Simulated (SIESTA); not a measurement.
The system is ZrB.

```
Zr B
1.0
     0.00000    2.32500    2.32500
     2.32500    0.00000    2.32500
     2.32500    2.32500    0.00000
Zr B
1 1
Cartesian
  0.0000 0.0000 0.0000
  2.3250 2.3250 2.3250
```

Program: SIESTA 5.4.2. Alike in all runs: no spin polarisation; cell as given; k mesh 10 × 10 × 10; smearing fermi-dirac 0.05 eV; grid cutoff 800 Ry; energy shift 0.003 Ry.

Problem. Order these runs on this cell by their pressure, lowest first.
A. level BLYP; potentials or basis PseudoDojo 0.4 standard (PBE files), DZP (energy shift 0.003 Ry; two zetas on semicore shells)
B. level PBE; potentials or basis PseudoDojo 0.4 standard (PBE files), DZP (energy shift 0.003 Ry; two zetas on semicore shells)
C. level PBEsol; potentials or basis PseudoDojo 0.4 standard (PBEsol files), DZP (energy shift 0.003 Ry; two zetas on semicore shells)
D. level LDA; potentials or basis PseudoDojo 0.4 standard (LDA files), DZP (energy shift 0.003 Ry; two zetas on semicore shells)
E. level revPBE; potentials or basis PseudoDojo 0.4 standard (PBE files), DZP (energy shift 0.003 Ry; two zetas on semicore shells)

Solution. D (26.3 GPa), C (30.4 GPa), B (35.7 GPa), E (37.3 GPa), A (43.9 GPa).

Caveats: the basis of atomic orbitals isn't converged, which shifts pressures, moduli and gaps; the pressure on the cell as given is tens of GPa (some runs); the potentials were made for another functional, which shifts forces and pressure (some runs).

Not every run made on this cell is shown here.

Wall times with 2 atoms in the input: BLYP band structure, 68 s; LDA band structure, 70 s; revPBE band structure, 72 s; PBEsol band structure, 72 s; PBE single point, 87 s. They ran on one thread of Arm Neoverse V1 or Arm Neoverse V2. Launch command of the longest: `siesta < ZrB.fdf > ZrB.out 2>&1`. This isn't a like-for-like benchmark. The hosts were shared with other jobs, which can slow a run.
